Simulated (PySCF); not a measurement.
# Pd³¹⁺, Pd³²⁺, Pd³³⁺: ionisation energies in even-tempered 16s10p5d4f, part 2 of 3

Aim: the ionisation energy of palladium from differences of total energies, at each level of theory, and how far each lands from the tabulated value where there is one.

PySCF 2.14.0; even-tempered 16s10p5d4f, the non-relativistic Hamiltonian (point nucleus). The scripts are equivalent inputs of a driver's runs. Earlier steps stand in the parts before.

**3. Pd³²⁺**

**UHF**

input.py

```python
from pyscf import gto, scf, dft, mp, cc
mol = gto.M(atom="Pd 0 0 0", charge=32, spin=2, symmetry="D2h",
            basis=gto.etbs([(0, 16, 4.7, 2.5), (1, 10, 6.1, 2.5), (2, 5, 26, 2.7), (3, 4, 38, 2.7)]))
mf = scf.UHF(mol)
mf.irrep_nelec = {'Ag': (3, 3), 'B1u': (2, 1), 'B2u': (2, 1), 'B3u': (1, 1)}
mf.kernel()
```

Standard output:

```text
damping factor = 0
level_shift factor = 0
DIIS = <class 'pyscf.scf.diis.CDIIS'>
diis_start_cycle = 1
diis_space = 10
diis_damp = 0
SCF conv_tol = 1e-09
SCF conv_tol_grad = None
number electrons alpha = 8  beta = 6
cycle= 1 E= -4145.79916435182  delta_E= -0.00729  |g|= 0.0618  |ddm|= 0.0414
cycle= 2 E= -4145.79944739592  delta_E= -0.000283  |g|= 0.0133  |ddm|= 0.00811
cycle= 3 E= -4145.79946096921  delta_E= -1.36e-05  |g|= 0.000191  |ddm|= 0.00218
cycle= 4 E= -4145.79946097082  delta_E= -1.61e-09  |g|= 1.77e-05  |ddm|= 2.06e-05
cycle= 5 E= -4145.79946097084  delta_E= -2.64e-11  |g|= 6.2e-07  |ddm|= 2.56e-06
converged SCF energy = -4145.79946097084  <S^2> = 2.0011612  2S+1 = 3.000774
```

CPU time 2.9 s on a shared host, the integrals not counted.

The occupied shells:

| shell | electrons | mean orbital energy (eV) | spread (eV) | rms radius (bohr) |
| --- | --- | --- | --- | --- |
| 1s α | 1 | -25513.6 | 0 | 0.0383 |
| 1s β | 1 | -25505.8 | 0 | 0.0383 |
| 2s α | 1 | -5144.0 | 0 | 0.153 |
| 2s β | 1 | -5138.8 | 0 | 0.153 |
| 2p α | 3 | -4905.0 | 4.292 | 0.133 |
| 2p β | 3 | -4895.5 | 5.884 | 0.133 |
| 3s α | 1 | -2004.4 | 0 | 0.368 |
| 3s β | 1 | -1973.2 | 0 | 0.368 |
| 3p α | 2 | -1918.7 | 0 | 0.354 |

⟨S²⟩ = 2.001, ⟨L²⟩ = 2.00.

Spin-orbit constants on these orbitals (cm⁻¹; bare nucleus, screened nucleus, mean field): 3p 182300, 174400, 170800. To first order in LS coupling the lowest level has J = 0 and lies 21.2 eV below the centre of the term.

A non-relativistic calculation at this Z misses sizeable relativistic shifts. Spin-orbit coupling is strong in this species (close to jj coupling), so the high-spin LS determinant is a model state, not a physical level.

**LDA**

Changes to input.py:

```diff
@@ -3,3 +3,3 @@
             basis=gto.etbs([(0, 16, 4.7, 2.5), (1, 10, 6.1, 2.5), (2, 5, 26, 2.7), (3, 4, 38, 2.7)]))
-mf = scf.UHF(mol)
+mf = dft.UKS(mol, xc="LDA,VWN")
 mf.irrep_nelec = {'Ag': (3, 3), 'B1u': (2, 1), 'B2u': (2, 1), 'B3u': (1, 1)}
```

Standard output:

```text
damping factor = 0
level_shift factor = 0
DIIS = <class 'pyscf.scf.diis.CDIIS'>
diis_start_cycle = 1
diis_space = 10
diis_damp = 0
SCF conv_tol = 1e-09
SCF conv_tol_grad = None
number electrons alpha = 8  beta = 6
XC functionals = LDA,VWN
    P. A. M. Dirac.,  Math. Proc. Cambridge Philos. Soc. 26, 376 (1930)
    F. Bloch.,  Z. Phys. 57, 545 (1929)
    S. H. Vosko, L. Wilk, and M. Nusair.,  Can. J. Phys. 58, 1200 (1980)
cycle= 1 E= -4141.30998899418  delta_E= -0.0167  |g|= 0.0502  |ddm|= 0.0463
cycle= 2 E= -4141.31000020467  delta_E= -1.12e-05  |g|= 0.00411  |ddm|= 0.00137
cycle= 3 E= -4141.31000028936  delta_E= -8.47e-08  |g|= 0.000104  |ddm|= 0.000119
cycle= 4 E= -4141.31000028946  delta_E= -9.73e-11  |g|= 2.49e-06  |ddm|= 5.09e-06
converged SCF energy = -4141.31000028946  <S^2> = 2.0001601  2S+1 = 3.0001067
```

It used 0.38 s of CPU time after the integrals (shared host).

**PBE**

input.py

```python
from pyscf import gto, scf, dft, mp, cc
mol = gto.M(atom="Pd 0 0 0", charge=32, spin=2, symmetry="D2h",
            basis=gto.etbs([(0, 16, 4.7, 2.5), (1, 10, 6.1, 2.5), (2, 5, 26, 2.7), (3, 4, 38, 2.7)]))
mf = dft.UKS(mol, xc="PBE")
mf.irrep_nelec = {'Ag': (3, 3), 'B1u': (2, 1), 'B2u': (2, 1), 'B3u': (1, 1)}
mf.kernel()
```

Standard output:

```text
damping factor = 0
level_shift factor = 0
DIIS = <class 'pyscf.scf.diis.CDIIS'>
diis_start_cycle = 1
diis_space = 10
diis_damp = 0
SCF conv_tol = 1e-09
SCF conv_tol_grad = None
number electrons alpha = 8  beta = 6
XC functionals = PBE
    J. P. Perdew, K. Burke, and M. Ernzerhof.,  Phys. Rev. Lett. 77, 3865 (1996)
    J. P. Perdew, K. Burke, and M. Ernzerhof.,  Phys. Rev. Lett. 78, 1396 (1997)
    J. P. Perdew, K. Burke, and M. Ernzerhof.,  Phys. Rev. Lett. 77, 3865 (1996)
    J. P. Perdew, K. Burke, and M. Ernzerhof.,  Phys. Rev. Lett. 78, 1396 (1997)
cycle= 1 E= -4145.99229932814  delta_E= -0.0106  |g|= 0.02  |ddm|= 0.0398
cycle= 2 E= -4145.99230607171  delta_E= -6.74e-06  |g|= 0.0011  |ddm|= 0.00153
cycle= 3 E= -4145.99230609227  delta_E= -2.06e-08  |g|= 8.38e-05  |ddm|= 7.92e-05
cycle= 4 E= -4145.99230609235  delta_E= -8e-11  |g|= 3.11e-06  |ddm|= 4.72e-06
converged SCF energy = -4145.99230609235  <S^2> = 2.0003  2S+1 = 3.0002
```

CPU time 0.49 s on a shared host, the integrals not counted.

**PBE0**

Changes to input.py:

```diff
@@ -3,3 +3,3 @@
             basis=gto.etbs([(0, 16, 4.7, 2.5), (1, 10, 6.1, 2.5), (2, 5, 26, 2.7), (3, 4, 38, 2.7)]))
-mf = dft.UKS(mol, xc="PBE")
+mf = dft.UKS(mol, xc="PBE0")
 mf.irrep_nelec = {'Ag': (3, 3), 'B1u': (2, 1), 'B2u': (2, 1), 'B3u': (1, 1)}
```

Standard output:

```text
damping factor = 0
level_shift factor = 0
DIIS = <class 'pyscf.scf.diis.CDIIS'>
diis_start_cycle = 1
diis_space = 10
diis_damp = 0
SCF conv_tol = 1e-09
SCF conv_tol_grad = None
number electrons alpha = 8  beta = 6
XC functionals = PBE0
    C. Adamo and V. Barone.,  J. Chem. Phys. 110, 6158 (1999)
    M. Ernzerhof and G. E. Scuseria.,  J. Chem. Phys. 110, 5029 (1999)
cycle= 1 E= -4146.09081938354  delta_E= -0.00771  |g|= 0.024  |ddm|= 0.0371
cycle= 2 E= -4146.09084656286  delta_E= -2.72e-05  |g|= 0.00217  |ddm|= 0.00289
cycle= 3 E= -4146.09084683218  delta_E= -2.69e-07  |g|= 0.000105  |ddm|= 0.000306
cycle= 4 E= -4146.0908468325  delta_E= -3.2e-10  |g|= 4.13e-06  |ddm|= 1.03e-05
converged SCF energy = -4146.0908468325  <S^2> = 2.0004619  2S+1 = 3.0003079
```

CPU time 1 s on a shared host, the integrals not counted.

**r2SCAN**

Changes to input.py:

```diff
@@ -3,3 +3,3 @@
             basis=gto.etbs([(0, 16, 4.7, 2.5), (1, 10, 6.1, 2.5), (2, 5, 26, 2.7), (3, 4, 38, 2.7)]))
-mf = dft.UKS(mol, xc="PBE0")
+mf = dft.UKS(mol, xc="R2SCAN")
 mf.irrep_nelec = {'Ag': (3, 3), 'B1u': (2, 1), 'B2u': (2, 1), 'B3u': (1, 1)}
```

Standard output:

```text
damping factor = 0
level_shift factor = 0
DIIS = <class 'pyscf.scf.diis.CDIIS'>
diis_start_cycle = 1
diis_space = 10
diis_damp = 0
SCF conv_tol = 1e-09
SCF conv_tol_grad = None
number electrons alpha = 8  beta = 6
XC functionals = R2SCAN
    J. W. Furness, A. D. Kaplan, J. Ning, J. P. Perdew, and J. Sun.,  J. Phys. Chem. Lett. 11, 8208-8215 (2020)
    J. W. Furness, A. D. Kaplan, J. Ning, J. P. Perdew, and J. Sun.,  J. Phys. Chem. Lett. 11, 9248-9248 (2020)
    J. W. Furness, A. D. Kaplan, J. Ning, J. P. Perdew, and J. Sun.,  J. Phys. Chem. Lett. 11, 8208-8215 (2020)
    J. W. Furness, A. D. Kaplan, J. Ning, J. P. Perdew, and J. Sun.,  J. Phys. Chem. Lett. 11, 9248-9248 (2020)
cycle= 1 E= -4146.32595623886  delta_E= -0.00874  |g|= 0.0332  |ddm|= 0.0489
cycle= 2 E= -4146.3259974403  delta_E= -4.12e-05  |g|= 0.00318  |ddm|= 0.00356
cycle= 3 E= -4146.32599784558  delta_E= -4.05e-07  |g|= 8.61e-05  |ddm|= 0.000388
cycle= 4 E= -4146.32599784567  delta_E= -8.37e-11  |g|= 4.64e-06  |ddm|= 4.88e-06
converged SCF energy = -4146.32599784567  <S^2> = 2.0007274  2S+1 = 3.0004849
```

It used 1.2 s of CPU time after the integrals (shared host).

**B97-3**

input.py

```python
from pyscf import gto, scf, dft, mp, cc
mol = gto.M(atom="Pd 0 0 0", charge=32, spin=2, symmetry="D2h",
            basis=gto.etbs([(0, 16, 4.7, 2.5), (1, 10, 6.1, 2.5), (2, 5, 26, 2.7), (3, 4, 38, 2.7)]))
mf = dft.UKS(mol, xc="HYB_GGA_XC_B97_3")
mf.irrep_nelec = {'Ag': (3, 3), 'B1u': (2, 1), 'B2u': (2, 1), 'B3u': (1, 1)}
mf.kernel()
```

Standard output:

```text
damping factor = 0
level_shift factor = 0
DIIS = <class 'pyscf.scf.diis.CDIIS'>
diis_start_cycle = 1
diis_space = 10
diis_damp = 0
SCF conv_tol = 1e-09
SCF conv_tol_grad = None
number electrons alpha = 8  beta = 6
XC functionals = HYB_GGA_XC_B97_3
    T. W. Keal and D. J. Tozer.,  J. Chem. Phys. 123, 121103 (2005)
cycle= 1 E= -4146.11596583367  delta_E= -0.00705  |g|= 0.0235  |ddm|= 0.0376
cycle= 2 E= -4146.11599176155  delta_E= -2.59e-05  |g|= 0.00211  |ddm|= 0.00279
cycle= 3 E= -4146.11599201315  delta_E= -2.52e-07  |g|= 0.000134  |ddm|= 0.000293
cycle= 4 E= -4146.11599201367  delta_E= -5.16e-10  |g|= 3.43e-06  |ddm|= 1.33e-05
converged SCF energy = -4146.11599201367  <S^2> = 2.0004588  2S+1 = 3.0003059
```

CPU time 1.1 s on a shared host, the integrals not counted.

**TPSSh**

input.py

```python
from pyscf import gto, scf, dft, mp, cc
mol = gto.M(atom="Pd 0 0 0", charge=32, spin=2, symmetry="D2h",
            basis=gto.etbs([(0, 16, 4.7, 2.5), (1, 10, 6.1, 2.5), (2, 5, 26, 2.7), (3, 4, 38, 2.7)]))
mf = dft.UKS(mol, xc="TPSSH")
mf.irrep_nelec = {'Ag': (3, 3), 'B1u': (2, 1), 'B2u': (2, 1), 'B3u': (1, 1)}
mf.kernel()
```

Standard output:

```text
damping factor = 0
level_shift factor = 0
DIIS = <class 'pyscf.scf.diis.CDIIS'>
diis_start_cycle = 1
diis_space = 10
diis_damp = 0
SCF conv_tol = 1e-09
SCF conv_tol_grad = None
number electrons alpha = 8  beta = 6
XC functionals = TPSSH
    V. N. Staroverov, G. E. Scuseria, J. Tao, and J. P. Perdew.,  J. Chem. Phys. 119, 12129 (2003)
cycle= 1 E= -4146.49512856308  delta_E= -0.00726  |g|= 0.0248  |ddm|= 0.0426
cycle= 2 E= -4146.49514909666  delta_E= -2.05e-05  |g|= 0.00198  |ddm|= 0.00253
cycle= 3 E= -4146.49514924704  delta_E= -1.5e-07  |g|= 0.000139  |ddm|= 0.000227
cycle= 4 E= -4146.49514924737  delta_E= -3.32e-10  |g|= 3.65e-06  |ddm|= 1.02e-05
converged SCF energy = -4146.49514924737  <S^2> = 2.0004461  2S+1 = 3.0002974
```

It used 1.8 s of CPU time after the integrals (shared host).

**MP2 (outer shells)**

input.py

```python
from pyscf import gto, scf, dft, mp, cc
mol = gto.M(atom="Pd 0 0 0", charge=32, spin=2, symmetry="D2h",
            basis=gto.etbs([(0, 16, 4.7, 2.5), (1, 10, 6.1, 2.5), (2, 5, 26, 2.7), (3, 4, 38, 2.7)]))
mf = scf.UHF(mol)
mf.irrep_nelec = {'Ag': (3, 3), 'B1u': (2, 1), 'B2u': (2, 1), 'B3u': (1, 1)}
mf.kernel()
mp.UMP2(mf, frozen=1).kernel()
```

No log was kept for this step.

It used 0.81 s of CPU time after the integrals (shared host).

With 12 electrons correlated, the MP2 correlation energy is -0.47649 hartree (-0.11915 same spin, -0.35734 opposite spin); the SCS form gives -0.46853. Largest pairs of shells: 2p-2p -0.1969, 3s-3p -0.0658, 2s-2p -0.0560, 2p-3p -0.0432, 2p-3s -0.0404.

Radial density 4πr²ρ of Pd³²⁺ at UHF:

| r (bohr) | density | spin density |
| --- | --- | --- |
| 0.000612 | 0.306 | 0.000 |
| 0.00103 | 0.832 | 0.000 |
| 0.00173 | 2.21 | 0.000 |
| 0.00291 | 5.60 | 0.000 |
| 0.00490 | 13.2 | 0.002 |
| 0.00825 | 27.5 | 0.012 |
| 0.0139 | 46.6 | 0.070 |
| 0.0233 | 57.2 | 0.354 |
| 0.0392 | 49.4 | 1.320 |
| 0.0660 | 54.3 | 2.718 |
| 0.111 | 65.2 | 1.198 |
| 0.187 | 26.0 | 1.393 |
| 0.314 | 16.8 | 7.730 |
| 0.528 | 3.19 | 1.461 |
| 0.889 | 0.0276 | 0.011 |

(Continued in part 3 of 3.)
